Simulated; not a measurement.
# H3OPSeSi: one molecule under many settings

Aim: run H3OPSeSi under a spread of inputs, and see what each costs and gives.

Computed with an electronic-structure code, Gaussian basis. Level: the settings change from run to run.

## (1) The relaxed structure

The geometry comes from an earlier relaxation with PBE0-D4 in a triple-zeta def2 set; it is a stationary point, not always the lowest conformer.

SMILES `OP1[SiH2][Se]1`, 7 atoms, charge 0, spin multiplicity 1.

Atoms are counted from 1 here; the program's logs count them from 0.

Bond lengths: O1–P2 1.653 Å, O1–H5 0.963 Å, P2–Si3 2.229 Å, P2–Se4 2.327 Å, Si3–Se4 2.238 Å, Si3–H6 1.480 Å, Si3–H7 1.480 Å. Angles: P2–O1–H5 110.4°, O1–P2–Si3 99.5°, O1–P2–Se4 105.9°, Si3–P2–Se4 58.8°, P2–Si3–Se4 62.8°, P2–Si3–H6 117.9°, P2–Si3–H7 119.1°, Se4–Si3–H6 117.9°, Se4–Si3–H7 117.2°, H6–Si3–H7 113.2°, P2–Se4–Si3 58.4°.

## (2) wB97X-V/6-31G*

Set apart from the defaults: coordinates scaled by 0.92, the search for lower states set to off.

The input, in.yaml:

```yaml
crystal:
  periodic: [false, false, false]
  atoms:
    - {symbol: O, position_ang: [-0.462604, -1.632572, -0.011208]}
    - {symbol: P, position_ang: [-0.503739, -0.427632, 0.916010]}
    - {symbol: Si, position_ang: [0.078682, 1.031865, -0.402123]}
    - {symbol: Se, position_ang: [1.486568, 0.359506, 0.941781]}
    - {symbol: H, position_ang: [-0.386844, -2.380514, 0.457116]}
    - {symbol: H, position_ang: [0.231310, 0.686248, -1.709949]}
    - {symbol: H, position_ang: [-0.386978, 2.300541, -0.233762]}
basis:
  gaussian: {orbitals: "6-31G*"}
hamiltonian: {xc: {name: wB97X-V}}
scf: {lower_state_search: off}
output: {forces: true}
```

Started as:

```sh
> dft run in.yaml --threads 2 --pin off --events-out ev --progress --plain --max-ram 4352MiB
```

The program printed:

```text
Functional definition: wB97X-V
  name "wB97X-V"
  cite "Mardirossian & Head-Gordon, Phys. Chem. Chem. Phys. 16, 9904 (2014) doi:10.1039/C3CP54374A"
  cite "Becke, J. Chem. Phys. 107, 8554 (1997) doi:10.1063/1.475007"
  cite "Vydrov & Van Voorhis, J. Chem. Phys. 133, 244103 (2010) doi:10.1063/1.3521275"
  parameter omega = 0.3/bohr
  parameter cx = 0.167
  parameter cx1 = 0.603
  parameter cx2 = 1.194
  parameter css0 = 0.556
  parameter css1 = -0.257
  parameter cos0 = 1.219
  parameter cos1 = -1.850
  parameter b = 6.0
  parameter c = 0.01
  exchange = spin_sum(e_x_unif_sr(omega)*poly(b97_u_x, 1 - cx, cx1, cx2)) + cx*exact_x_sr(omega) + exact_x_lr(omega)
  correlation = spin_sum(e_c_pw_same_spin*poly(b97_u_same, css0, css1))
      + integral(e_c_pw_opposite_spin*poly(b97_u_opposite, cos0, cos1)) + vv10(b, c)
these checks for a lower state are left out or cut short: stability, starts, cluster_reference, orbital_swaps, neighbouring_geometries, increment
883 factors; integrals over basis functions are off by at most 7.7e-4 eV
234 factors; integrals over basis functions are off by at most 3.2e-6 eV
mean field evaluation 1: about -84589.9452 eV, gradient 3.7e1 eV
mean field evaluation 2: about -84590.1561 eV, gradient 3.7e1 eV
mean field evaluation 4: about -84592.3192 eV, gradient 9.5e-1 eV
mean field evaluation 8: about -84592.4237 eV, gradient 6.3e-2 eV
mean field evaluation 16: about -84592.4237 eV, gradient 5.1e-5 eV
mean field -84592.42374801 eV, -3108.7142339351 hartree, gradient 5.5e-6 eV, S^2 0.000000; 0 other end points of the search recorded, 0 dependent functions left out
the calculation of the forces begins
reference -84592.42374643 eV, -3108.7142338771 hartree; 37, 37 occupied and 57, 57 virtual orbitals, 883 factors
Total energy: -84592.42374643 eV, -3108.7142338771 hartree
Atom 0 at    -0.462604    -1.632572    -0.011208 Å, force    -0.378835    -0.727318    -6.413762 eV/Å
Atom 1 at    -0.503739    -0.427632     0.916010 Å, force    -3.547594     2.099412     5.693011 eV/Å
Atom 2 at     0.078682     1.031865    -0.402123 Å, force    -0.962991     1.817730    -1.976941 eV/Å
Atom 3 at     1.486568     0.359506     0.941781 Å, force     5.280038    -0.225526     2.700857 eV/Å
Atom 4 at    -0.386844    -2.380514     0.457116 Å, force     0.425611    -5.048264     2.644617 eV/Å
Atom 5 at     0.231310     0.686248    -1.709949 Å, force     0.252255    -0.794450    -2.964316 eV/Å
Atom 6 at    -0.386978     2.300541    -0.233762 Å, force    -1.068486     2.878416     0.316534 eV/Å
Dipole moment:    -0.160136    -0.190847    -0.137856 e Å
Checks for a lower state left out: stability, starts, cluster_reference, orbital_swaps, neighbouring_geometries, increment
```

Run time: 14 s. Hardware: 2 threads of AMD EPYC, shared host.

Largest force 7.029 eV/Å, dipole 1.37 D.

## (3) PBEsol/6-31G

Options: unrestricted orbitals, D3(BJ) dispersion, the search for lower states set to light.

The input, in.yaml:

```yaml
crystal:
  periodic: [false, false, false]
  atoms:
    - {symbol: O, position_ang: [-0.502831, -1.774535, -0.012183]}
    - {symbol: P, position_ang: [-0.547543, -0.464817, 0.995663]}
    - {symbol: Si, position_ang: [0.085524, 1.121593, -0.437091]}
    - {symbol: Se, position_ang: [1.615835, 0.390768, 1.023675]}
    - {symbol: H, position_ang: [-0.420483, -2.587515, 0.496865]}
    - {symbol: H, position_ang: [0.251424, 0.745921, -1.858640]}
    - {symbol: H, position_ang: [-0.420629, 2.500588, -0.254089]}
basis:
  gaussian: {orbitals: 6-31G}
magnetization: {spin_polarized: true, initial_magnetization: 0}
hamiltonian: {xc: {name: PBEsol}, dispersion: d3bj}
scf: {lower_state_search: light}
output: {forces: true}
```

The command is unchanged.

The program printed:

```text
Functional definition: PBEsol
  name "PBEsol"
  cite "Perdew et al., Phys. Rev. Lett. 100, 136406 (2008) doi:10.1103/PhysRevLett.100.136406"
  cite "Perdew, Burke & Ernzerhof, Phys. Rev. Lett. 77, 3865 (1996) doi:10.1103/PhysRevLett.77.3865"
  parent pbesol
  exchange = pbesol_x
  correlation = pbesol_c
932 factors; their error is unknown
mean field evaluation 1: about -84493.1829 eV, gradient 3.4e1 eV
mean field evaluation 2: about -84447.8753 eV, gradient 1.0e2 eV
mean field evaluation 4: about -84495.9689 eV, gradient 1.4e1 eV
mean field evaluation 8: about -84497.3802 eV, gradient 1.7e-1 eV
mean field evaluation 16: about -84497.2934 eV, gradient 5.7e-5 eV
mean field -84497.29338336 eV, -3105.2182575160 hartree, gradient 5.7e-5 eV, S^2 0.000000; 0 other end points of the search recorded, 0 dependent functions left out
the calculation of the forces begins
reference -84497.29341741 eV, -3105.2182587674 hartree; 37, 37 occupied and 33, 33 virtual orbitals, 932 factors
Total energy: -84497.38670996 eV, -3105.2216872052 hartree
Atom 0 at    -0.502831    -1.774535    -0.012183 Å, force     0.013330    -1.894913    -2.612804 eV/Å
Atom 1 at    -0.547543    -0.464817     0.995663 Å, force    -2.042565     1.864644     2.984931 eV/Å
Atom 2 at     0.085524     1.121593    -0.437091 Å, force    -0.455626     1.030195    -1.395368 eV/Å
Atom 3 at     1.615835     0.390768     1.023675 Å, force     2.551034     0.157874     0.975991 eV/Å
Atom 4 at    -0.420483    -2.587515     0.496865 Å, force     0.110128    -1.380938     0.350473 eV/Å
Atom 5 at     0.251424     0.745921    -1.858640 Å, force     0.036609    -0.208770    -0.446120 eV/Å
Atom 6 at    -0.420629     2.500588    -0.254089 Å, force    -0.212910     0.431907     0.142897 eV/Å
Dipole moment:    -0.212927    -0.121131    -0.054789 e Å
```

Run time: 5.5 s. Hardware: 2 threads of AMD EPYC, shared host.

Largest force 4.069 eV/Å, dipole 1.21 D, ⟨S²⟩ 0.000.

## (4) B3LYP5/aug-cc-pVDZ

Edit in.yaml of step 3 so:

```diff
@@ -11,6 +11,4 @@
 basis:
-  gaussian: {orbitals: 6-31G}
-magnetization: {spin_polarized: true, initial_magnetization: 0}
-hamiltonian: {xc: {name: PBEsol}, dispersion: d3bj}
-scf: {lower_state_search: light}
+  gaussian: {orbitals: aug-cc-pVDZ}
+hamiltonian: {xc: {name: B3LYP5}}
 output: {forces: true}
```

Launched as before.

The program printed:

```text
Functional definition: B3LYP5
  name "B3LYP5"
  cite "Stephens, Devlin, Chabalowski & Frisch, J. Phys. Chem. 98, 11623 (1994) doi:10.1021/j100096a001"
  cite "Becke, Phys. Rev. A 38, 3098 (1988) doi:10.1103/PhysRevA.38.3098"
  cite "Lee, Yang & Parr, Phys. Rev. B 37, 785 (1988) doi:10.1103/PhysRevB.37.785"
  cite "Vosko, Wilk & Nusair, Can. J. Phys. 58, 1200 (1980) doi:10.1139/p80-159"
  parameter a0 = 0.2
  parameter ax = 0.72
  parameter ac = 0.81
  exchange = (1 - a0 - ax)*slater_x + ax*b88_x + a0*exact_x
  correlation = (1 - ac)*vwn5_c + ac*lyp_c
1437 factors; integrals over basis functions are off by at most 7.7e-4 eV
mean field evaluation 1: about -84601.5481 eV, gradient 5.2e1 eV
mean field evaluation 2: about -84580.3952 eV, gradient 1.1e2 eV
mean field evaluation 4: about -84606.4047 eV, gradient 6.7e0 eV
mean field evaluation 8: about -84606.5679 eV, gradient 6.5e-1 eV
mean field evaluation 16: about -84606.5694 eV, gradient 1.3e-4 eV
mean field -84606.56937583 eV, -3109.2340761693 hartree, gradient 4.6e-5 eV, S^2 0.000000; 0 other end points of the search recorded, 0 dependent functions left out
the calculation of the forces begins
reference -84606.56966677 eV, -3109.2340868613 hartree; 37, 37 occupied and 103, 103 virtual orbitals, 1437 factors
Total energy: -84606.56966677 eV, -3109.2340868613 hartree
Atom 0 at    -0.502831    -1.774535    -0.012183 Å, force     0.025041    -1.066116    -0.989711 eV/Å
Atom 1 at    -0.547543    -0.464817     0.995663 Å, force    -0.720013     0.772137     1.207791 eV/Å
Atom 2 at     0.085524     1.121593    -0.437091 Å, force    -0.204655     0.420589    -0.534671 eV/Å
Atom 3 at     1.615835     0.390768     1.023675 Å, force     0.937972     0.042777     0.376195 eV/Å
Atom 4 at    -0.420483    -2.587515     0.496865 Å, force     0.009697    -0.253685     0.053895 eV/Å
Atom 5 at     0.251424     0.745921    -1.858640 Å, force     0.012831    -0.044802    -0.140895 eV/Å
Atom 6 at    -0.420629     2.500588    -0.254089 Å, force    -0.060872     0.129100     0.027396 eV/Å
Dipole moment:    -0.164256    -0.107009    -0.059273 e Å
```

Wall time 14 s (2 threads of AMD EPYC, shared host); peak memory 0.42 GiB.

Largest force 1.604 eV/Å, dipole 0.98 D.

## (5) PBE-QIDH/def2-TZVPD

This run has the search for lower states set to full.

Edit in.yaml of step 4 so:

```diff
@@ -11,4 +11,4 @@
 basis:
-  gaussian: {orbitals: aug-cc-pVDZ}
-hamiltonian: {xc: {name: B3LYP5}}
-output: {forces: true}
+  gaussian: {orbitals: def2-TZVPD}
+hamiltonian: {xc: {name: PBE-QIDH}}
+scf: {lower_state_search: full}
```

Launched as before.

The program printed:

```text
Functional definition: PBE-QIDH
  name "PBE-QIDH"
  cite "Brémond, Sancho-García, Pérez-Jiménez & Adamo, J. Chem. Phys. 141, 031101 (2014) doi:10.1063/1.4890314"
  cite "Perdew, Burke & Ernzerhof, Phys. Rev. Lett. 77, 3865 (1996) doi:10.1103/PhysRevLett.77.3865"
  parameter a = 3^(-1/3)
  parameter c = 1/3
  exchange = (1 - a)*pbe_x + a*exact_x
  correlation = (1 - c)*pbe_c + c*(mp2_os + mp2_ss)
1372 factors; integrals over basis functions are off by at most 1.1e-3 eV
mean field evaluation 1: about -84573.4766 eV, gradient 3.7e1 eV
mean field evaluation 2: about -84573.8362 eV, gradient 3.7e1 eV
mean field evaluation 4: about -84576.3440 eV, gradient 2.9e0 eV
mean field evaluation 8: about -84576.3851 eV, gradient 3.9e-1 eV
mean field evaluation 16: about -84576.3858 eV, gradient 3.9e-4 eV
mean field -84576.38579053 eV, -3108.1248498688 hartree, gradient 6.3e-6 eV, S^2 0.000000; 0 other end points of the search recorded, 0 dependent functions left out
20 core orbitals not correlated: weight in the atoms' cores, before any rotation towards them, 1.000 or more for the frozen orbitals, at most 0.000 for the correlated occupied ones
reference -84576.38580714 eV, -3108.1248504792 hartree; 17, 17 occupied and 173, 173 virtual orbitals, 1372 factors
second order -23.73591402 eV of doubles, -0.00000000 eV of singles
Total energy: -84584.29777848 eV, -3108.4156100631 hartree
```

Run time: 25 s. Hardware: 2 threads of AMD EPYC, shared host; peak memory 0.6 GiB.

## (6) SVWN5/aug-cc-pVDZ

Options: charge +1, multiplicity 2, coordinates scaled by 0.92, finite nuclei, the search for lower states set to full.

The input, in.yaml:

```yaml
crystal:
  periodic: [false, false, false]
  atoms:
    - {symbol: O, position_ang: [-0.462604, -1.632572, -0.011208]}
    - {symbol: P, position_ang: [-0.503739, -0.427632, 0.916010]}
    - {symbol: Si, position_ang: [0.078682, 1.031865, -0.402123]}
    - {symbol: Se, position_ang: [1.486568, 0.359506, 0.941781]}
    - {symbol: H, position_ang: [-0.386844, -2.380514, 0.457116]}
    - {symbol: H, position_ang: [0.231310, 0.686248, -1.709949]}
    - {symbol: H, position_ang: [-0.386978, 2.300541, -0.233762]}
basis:
  gaussian: {orbitals: aug-cc-pVDZ, nuclear_model: gaussian}
total_charge: 1
magnetization: {spin_polarized: true, initial_magnetization: 1}
hamiltonian: {xc: {name: SVWN5}}
scf: {lower_state_search: full}
output: {forces: true}
```

Launched as before.

The program printed:

```text
Functional definition: SVWN5
  name "SVWN5"
  cite "Dirac, Proc. Camb. Phil. Soc. 26, 376 (1930) doi:10.1017/S0305004100016108"
  cite "Slater, Phys. Rev. 81, 385 (1951) doi:10.1103/PhysRev.81.385"
  cite "Vosko, Wilk & Nusair, Can. J. Phys. 58, 1200 (1980) doi:10.1139/p80-159"
  exchange = slater_x
  correlation = vwn5_c
1449 factors; their error is unknown
mean field evaluation 1: about -84412.0121 eV, gradient 6.3e1 eV
mean field evaluation 2: about -84275.6980 eV, gradient 1.5e2 eV
mean field evaluation 4: about -84424.0492 eV, gradient 2.5e1 eV
mean field evaluation 8: about -84428.3582 eV, gradient 7.9e-1 eV
mean field evaluation 16: about -84428.3119 eV, gradient 1.5e-3 eV
mean field evaluation 32: about -84428.2251 eV, gradient 1.3e0 eV
mean field evaluation 64: about -84428.3119 eV, gradient 2.4e-2 eV
mean field evaluation 96: about -84361.0640 eV, gradient 1.2e2 eV
mean field evaluation 128: about -84428.3119 eV, gradient 5.6e-2 eV
mean field -84428.31187724 eV, -3102.6832339235 hartree, gradient 3.4e-5 eV, S^2 0.751310; 10 other end points of the search recorded, 0 dependent functions left out
the calculation of the forces begins
reference -84428.31193608 eV, -3102.6832360858 hartree; 37, 36 occupied and 103, 104 virtual orbitals, 1449 factors
Total energy: -84428.31193608 eV, -3102.6832360858 hartree
Atom 0 at    -0.462604    -1.632572    -0.011208 Å, force    -0.884105     0.306119    -5.134665 eV/Å
Atom 1 at    -0.503739    -0.427632     0.916010 Å, force    -2.412620     2.293842     4.224334 eV/Å
Atom 2 at     0.078682     1.031865    -0.402123 Å, force    -1.960141     2.806679    -2.627162 eV/Å
Atom 3 at     1.486568     0.359506     0.941781 Å, force     5.402833    -1.076703     3.457568 eV/Å
Atom 4 at    -0.386844    -2.380514     0.457116 Å, force     0.578257    -6.232217     2.604474 eV/Å
Atom 5 at     0.231310     0.686248    -1.709949 Å, force     0.600780    -0.995573    -3.116320 eV/Å
Atom 6 at    -0.386978     2.300541    -0.233762 Å, force    -1.325005     2.897853     0.591770 eV/Å
Dipole moment:    -0.357041    -0.220099    -0.062484 e Å
```

It took 25 s on 2 threads of AMD EPYC, shared host; peak memory 0.43 GiB.

Largest force 6.779 eV/Å, ⟨S²⟩ 0.751.

## (7) wB97/STO-3G

Set apart from the defaults: density fitting with cc-pVTZ-jkfit, high accuracy, the search for lower states set to light.

The input, in.yaml:

```yaml
crystal:
  periodic: [false, false, false]
  atoms:
    - {symbol: O, position_ang: [-0.502831, -1.774535, -0.012183]}
    - {symbol: P, position_ang: [-0.547543, -0.464817, 0.995663]}
    - {symbol: Si, position_ang: [0.085524, 1.121593, -0.437091]}
    - {symbol: Se, position_ang: [1.615835, 0.390768, 1.023675]}
    - {symbol: H, position_ang: [-0.420483, -2.587515, 0.496865]}
    - {symbol: H, position_ang: [0.251424, 0.745921, -1.858640]}
    - {symbol: H, position_ang: [-0.420629, 2.500588, -0.254089]}
basis:
  gaussian: {orbitals: STO-3G, fitting: {mean_field: cc-pVTZ-jkfit}}
hamiltonian: {xc: {name: wB97}}
accuracy: high
scf: {lower_state_search: light}
output: {forces: true}
```

The command is unchanged.

The program printed:

```text
Functional definition: wB97
  name "wB97"
  cite "Chai & Head-Gordon, J. Chem. Phys. 128, 084106 (2008) doi:10.1063/1.2834918"
  cite "Becke, J. Chem. Phys. 107, 8554 (1997) doi:10.1063/1.475007"
  parameter omega = 0.4/bohr
  parameter cx1 = 1.13116
  parameter cx2 = -2.74915
  parameter cx3 = 12.0900
  parameter cx4 = -5.71642
  parameter css1 = -2.55352
  parameter css2 = 11.8926
  parameter css3 = -26.9452
  parameter css4 = 17.0927
  parameter cos1 = 3.99051
  parameter cos2 = -17.0066
  parameter cos3 = 1.07292
  parameter cos4 = 8.88211
  # The coefficients of nought are those of the uniform gas.
  exchange = spin_sum(e_x_unif_sr(omega)*poly(b97_u_x, 1, cx1, cx2, cx3, cx4)) + exact_x_lr(omega)
  correlation = spin_sum(e_c_pw_same_spin*poly(b97_u_same, 1, css1, css2, css3, css4))
      + integral(e_c_pw_opposite_spin*poly(b97_u_opposite, 1, cos1, cos2, cos3, cos4))
618 factors; integrals over basis functions are off by at most 1.8e-2 eV
618 factors; integrals over basis functions are off by at most 4.4e-9 eV
mean field evaluation 1: about -83660.7501 eV, gradient 2.5e1 eV
mean field evaluation 2: about -83663.0249 eV, gradient 1.3e1 eV
mean field evaluation 4: about -83663.6177 eV, gradient 6.1e-1 eV
mean field evaluation 8: about -83663.6321 eV, gradient 1.3e-2 eV
mean field evaluation 16: about -83663.6321 eV, gradient 6.5e-7 eV
mean field -83663.63206147 eV, -3074.5817690125 hartree, gradient 6.0e-8 eV, S^2 0.000000; 0 other end points of the search recorded, 0 dependent functions left out
the calculation of the forces begins
reference -83663.63206086 eV, -3074.5817689900 hartree; 37, 37 occupied and 7, 7 virtual orbitals, 618 factors
Total energy: -83663.63206086 eV, -3074.5817689900 hartree
Atom 0 at    -0.502831    -1.774535    -0.012183 Å, force     0.067041     1.015972    -3.645089 eV/Å
Atom 1 at    -0.547543    -0.464817     0.995663 Å, force     0.036123     2.201046     1.122839 eV/Å
Atom 2 at     0.085524     1.121593    -0.437091 Å, force    -0.103035    -0.274714     0.149924 eV/Å
Atom 3 at     1.615835     0.390768     1.023675 Å, force    -0.435712    -0.037537    -0.502080 eV/Å
Atom 4 at    -0.420483    -2.587515     0.496865 Å, force     0.233826    -2.255625     2.095377 eV/Å
Atom 5 at     0.251424     0.745921    -1.858640 Å, force    -0.081316     0.296493     0.920610 eV/Å
Atom 6 at    -0.420629     2.500588    -0.254089 Å, force     0.283073    -0.945635    -0.141579 eV/Å
Dipole moment:    -0.469565    -0.111248    -0.158518 e Å
```

It took 14 s on 2 threads of AMD EPYC, shared host; peak memory 0.4 GiB.

Largest force 3.785 eV/Å, dipole 2.44 D.

## (8) PBE0/cc-pVTZ

Set apart from the defaults: atoms shaken by 0.03 Å.

The input, in.yaml:

```yaml
crystal:
  periodic: [false, false, false]
  atoms:
    - {symbol: O, position_ang: [-0.474069, -1.781633, -0.032747]}
    - {symbol: P, position_ang: [-0.563435, -0.512184, 0.984967]}
    - {symbol: Si, position_ang: [0.072990, 1.132990, -0.494367]}
    - {symbol: Se, position_ang: [1.574360, 0.372845, 1.038436]}
    - {symbol: H, position_ang: [-0.412986, -2.576159, 0.507178]}
    - {symbol: H, position_ang: [0.251317, 0.713595, -1.872814]}
    - {symbol: H, position_ang: [-0.407838, 2.507772, -0.220058]}
basis:
  gaussian: {orbitals: cc-pVTZ}
hamiltonian: {xc: {name: PBE0}}
output: {forces: true}
```

Same command.

The program printed:

```text
Functional definition: PBE0
  name "PBE0"
  cite "Adamo & Barone, J. Chem. Phys. 110, 6158 (1999) doi:10.1063/1.478522"
  cite "Perdew, Burke & Ernzerhof, Phys. Rev. Lett. 77, 3865 (1996) doi:10.1103/PhysRevLett.77.3865"
  parent pbe
  parameter a = 0.25
  parameter kappa = 0.804
  parameter beta = 0.06672455060314922
  exchange = (1 - a)*pbe_x(kappa = kappa, mu = beta*pi^2/3) + a*exact_x
  correlation = pbe_c(beta = beta)
1334 factors; their error is unknown
mean field evaluation 1: about -84595.0848 eV, gradient 4.7e1 eV
mean field evaluation 2: about -84586.0773 eV, gradient 8.3e1 eV
mean field evaluation 4: about -84598.5760 eV, gradient 4.5e0 eV
mean field evaluation 8: about -84599.0926 eV, gradient 3.2e-1 eV
mean field evaluation 16: about -84599.0927 eV, gradient 2.2e-5 eV
mean field -84599.09265487 eV, -3108.9593117418 hartree, gradient 2.2e-5 eV, S^2 0.000000; 0 other end points of the search recorded, 0 dependent functions left out
the calculation of the forces begins
reference -84599.09268305 eV, -3108.9593127774 hartree; 37, 37 occupied and 146, 146 virtual orbitals, 1334 factors
Total energy: -84599.09268305 eV, -3108.9593127774 hartree
Atom 0 at    -0.474069    -1.781633    -0.032747 Å, force     0.003587    -0.878148    -0.262720 eV/Å
Atom 1 at    -0.563435    -0.512184     0.984967 Å, force    -0.045407     1.381833    -0.035710 eV/Å
Atom 2 at     0.072990     1.132990    -0.494367 Å, force    -0.037786    -0.508959     1.555909 eV/Å
Atom 3 at     1.574360     0.372845     1.038436 Å, force     0.022566     0.166975    -0.242371 eV/Å
Atom 4 at    -0.412986    -2.576159     0.507178 Å, force     0.023099    -0.144127    -0.225587 eV/Å
Atom 5 at     0.251317     0.713595    -1.872814 Å, force     0.052498    -0.024673    -0.572039 eV/Å
Atom 6 at    -0.407838     2.507772    -0.220058 Å, force    -0.018557     0.007099    -0.217482 eV/Å
Dipole moment:    -0.183583    -0.126503    -0.110094 e Å
```

Wall time 10 s (2 threads of AMD EPYC, shared host); peak memory 0.52 GiB.

Largest force 1.637 eV/Å, dipole 1.19 D.

(Continued in part 2 of 2.)
